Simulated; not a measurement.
# GeN2 (singlet): correlated methods under varied settings, part 2 of 2

Gaussian basis; the settings change from run to run. The steps go on from the part before.

## (7) CCSD/cc-pVDZ

The input, in.yaml:

```yaml
crystal:
  periodic: [false, false, false]
  atoms:
    - {symbol: Ge, position_ang: [0.000000, 0.000000, 1.679400]}
    - {symbol: N, position_ang: [0.000000, 0.000000, -0.281900]}
    - {symbol: N, position_ang: [0.000000, 0.000000, -1.397500]}
basis:
  gaussian: {orbitals: cc-pVDZ}
magnetization: {spin_polarized: true, initial_magnetization: 0}
hamiltonian: {xc: {name: B3LYP}}
correlation: {method: ccsd, electrons: outside_noble_gas, diis_vectors: 2}
accuracy: high
output: {forces: true}
```

Command:

```sh
> dft run in.yaml --threads 1 --pin off --events-out ev --progress --plain --max-ram 2393MiB
```

The log of the run:

```text
Functional definition: B3LYP
  name "B3LYP"
  cite "Stephens, Devlin, Chabalowski & Frisch, J. Phys. Chem. 98, 11623 (1994) doi:10.1021/j100096a001"
  cite "Becke, Phys. Rev. A 38, 3098 (1988) doi:10.1103/PhysRevA.38.3098"
  cite "Lee, Yang & Parr, Phys. Rev. B 37, 785 (1988) doi:10.1103/PhysRevB.37.785"
  cite "Vosko, Wilk & Nusair, Can. J. Phys. 58, 1200 (1980) doi:10.1139/p80-159"
  parameter a0 = 0.2
  parameter ax = 0.72
  parameter ac = 0.81
  exchange = (1 - a0 - ax)*slater_x + ax*b88_x + a0*exact_x
  correlation = (1 - ac)*vwn_rpa_c + ac*lyp_c
1075 factors; integrals over basis functions are off by at most 4.4e-9 eV
mean field evaluation 1: about -59489.7189 eV, gradient 3.3e1 eV
mean field evaluation 2: about -59489.8358 eV, gradient 3.3e1 eV
mean field evaluation 4: about -59494.0879 eV, gradient 2.5e1 eV
mean field evaluation 8: about -59496.4936 eV, gradient 1.5e-1 eV
mean field evaluation 16: about -59496.4988 eV, gradient 1.4e-5 eV
mean field evaluation 32: about -59497.1471 eV, gradient 6.6e-6 eV
mean field evaluation 64: about -59497.1471 eV, gradient 6.8e-4 eV
mean field evaluation 96: about -59495.4841 eV, gradient 4.5e0 eV
mean field -59497.14712685 eV, -2186.4798282969 hartree, gradient 9.8e-8 eV, S^2 1.006935; 5 other end points of the search recorded, 0 dependent functions left out
16 core orbitals not correlated: weight in the atoms' cores, before any rotation towards them, 0.998 or more for the frozen orbitals, at most 0.001 for the correlated occupied ones
reference -59434.52040602 eV, -2184.1783387564 hartree; 7, 7 occupied and 32, 32 virtual orbitals, 1075 factors
second order -10.74772326 eV of doubles, -0.45080948 eV of singles
cycle   1  -10.32234114 eV  change    8.5e-1 eV  update   1.2e-1
cycle   2  -10.80023047 eV  change   -4.8e-1 eV  update   5.6e-2
cycle   3  -10.94671539 eV  change   -1.5e-1 eV  update   2.1e-2
cycle   4  -10.94643913 eV  change    2.8e-4 eV  update   1.6e-2
cycle   5  -10.99855817 eV  change   -5.2e-2 eV  update   1.1e-2
cycle   6  -10.99181658 eV  change    6.7e-3 eV  update   7.9e-3
cycle   7  -11.00285237 eV  change   -1.1e-2 eV  update   4.8e-3
cycle   8  -10.99601012 eV  change    6.8e-3 eV  update   2.9e-3
cycle   9  -10.99948529 eV  change   -3.5e-3 eV  update   1.6e-3
cycle  10  -10.99771834 eV  change    1.8e-3 eV  update   9.1e-4
cycle  11  -10.99781400 eV  change   -9.6e-5 eV  update   6.8e-4
cycle  12  -10.99762807 eV  change    1.9e-4 eV  update   4.8e-4
cycle  13  -10.99730317 eV  change    3.2e-4 eV  update   4.0e-4
cycle  14  -10.99717518 eV  change    1.3e-4 eV  update   2.9e-4
cycle  15  -10.99681607 eV  change    3.6e-4 eV  update   2.4e-4
cycle  16  -10.99666227 eV  change    1.5e-4 eV  update   1.9e-4
cycle  17  -10.99646633 eV  change    2.0e-4 eV  update   1.3e-4
cycle  18  -10.99648808 eV  change   -2.2e-5 eV  update   8.4e-5
cycle  19  -10.99645619 eV  change    3.2e-5 eV  update   3.4e-5
cycle  20  -10.99646897 eV  change   -1.3e-5 eV  update   3.5e-5
cycle  21  -10.99647737 eV  change   -8.4e-6 eV  update   2.2e-5
cycle  22  -10.99653518 eV  change   -5.8e-5 eV  update   1.9e-5
cycle  23  -10.99652076 eV  change    1.4e-5 eV  update   8.4e-6
cycle  24  -10.99653833 eV  change   -1.8e-5 eV  update   5.0e-6
cycle  25  -10.99653856 eV  change   -2.3e-7 eV  update   2.0e-6
cycle  26  -10.99653812 eV  change    4.4e-7 eV  update   7.6e-7
cycle  27  -10.99653795 eV  change    1.8e-7 eV  update   3.4e-7
cycle  28  -10.99653797 eV  change   -1.9e-8 eV  update   2.2e-7
cycle  29  -10.99653792 eV  change    4.2e-8 eV  update   1.5e-7
cycle  30  -10.99653791 eV  change    1.6e-8 eV  update   8.8e-8
cycle  31  -10.99653786 eV  change    4.8e-8 eV  update   7.0e-8
cycle  32  -10.99653788 eV  change   -1.6e-8 eV  update   6.7e-8
cycle  33  -10.99653784 eV  change    3.2e-8 eV  update   1.3e-7
cycle  34  -10.99653798 eV  change   -1.4e-7 eV  update   5.4e-8
cycle  35  -10.99653796 eV  change    1.7e-8 eV  update   2.7e-8
cycle  36  -10.99653799 eV  change   -2.9e-8 eV  update   2.0e-8
cycle  37  -10.99653800 eV  change   -1.1e-8 eV  update   1.4e-8
cycle  38  -10.99653802 eV  change   -2.0e-8 eV  update   9.8e-9
cycle  39  -10.99653802 eV  change  -9.0e-10 eV  update   6.2e-9
cycle  40  -10.99653803 eV  change   -8.6e-9 eV  update   4.5e-9
cycle  41  -10.99653803 eV  change  -8.3e-10 eV  update   3.0e-9
cycle  42  -10.99653803 eV  change   3.0e-10 eV  update   1.7e-9
WARN: the results are in doubt because among natural orbitals full CI differs from the method by +0.640 eV
the calculation of the forces begins
mean field evaluation 128: about -59497.1471 eV, gradient 9.8e-8 eV
Total energy: -59445.51694405 eV, -2184.5824540754 hartree
Atom 0 at     0.000000     0.000000     1.679400 Å, force     0.000000     0.000000     1.416163 eV/Å
Atom 1 at     0.000000     0.000000    -0.281900 Å, force    -0.000000    -0.000000     0.138472 eV/Å
Atom 2 at     0.000000     0.000000    -1.397500 Å, force    -0.000000    -0.000000    -1.554636 eV/Å
Dipole moment:     0.000000     0.000000    -0.192556 e Å
In doubt: among natural orbitals full CI differs from the method by +0.640 eV
```

Run time: 43 s. Hardware: 1 thread of Arm Neoverse V1, shared host.

From the report: ⟨S²⟩ of the determinant 1.007 (pure singlet: 0.00); correlation -10.9965 eV; T1 0.025; largest double amplitude 0.17. The determinant is far from a pure spin state, so its energy mixes those of several spin states (harmless only where they are near-degenerate, as at dissociation). The orbitals are Kohn-Sham ones, so correlation energy and T1 don't compare with those on Hartree-Fock orbitals. The program marks this result as in doubt; its last lines say why.

## (8) The runs in one table

 † marks a result that the program doubts.

| level | correlated | functions | energy (eV) | time |
| --- | --- | --- | --- | --- |
| MP2 on RHF/cc-pVDZ | outside noble gas | 55 | -59444.6877 | 1.7 s |
| CCSD on RHF/def2-SVPD | valence | 78 | -59439.9133 | 2 s |
| BCCD/cc-pVDZ (on PBE0 orbitals) † | outside noble gas | 55 | -59444.9183 | 7 s |
| BCCD on RHF/cc-pVDZ (beside a point charge) | valence | 55 | -59445.6191 | 4.6 s |
| CCSDT(Q) on UHF/STO-3G † | outside noble gas | 28 | -58758.2292 | 19 s |
| CCSD/cc-pVDZ (on B3LYP orbitals) † | outside noble gas | 55 | -59445.5169 | 43 s |

## (9) Summary of results

The summary covers parts 1 to 2.

| quantity | value |
| --- | --- |
| runs | 6 |
| quickest | MP2 on RHF/cc-pVDZ, 1.7 s |
| slowest | CCSD/cc-pVDZ (on B3LYP orbitals) †, 43 s |

**Reading.** Total energies in different bases, with other cores or another treatment of relativity can't be set against each other. CCSD/cc-pVDZ (on B3LYP orbitals) † took 25 times as long as MP2 on RHF/cc-pVDZ; the jobs differ in more than the method.
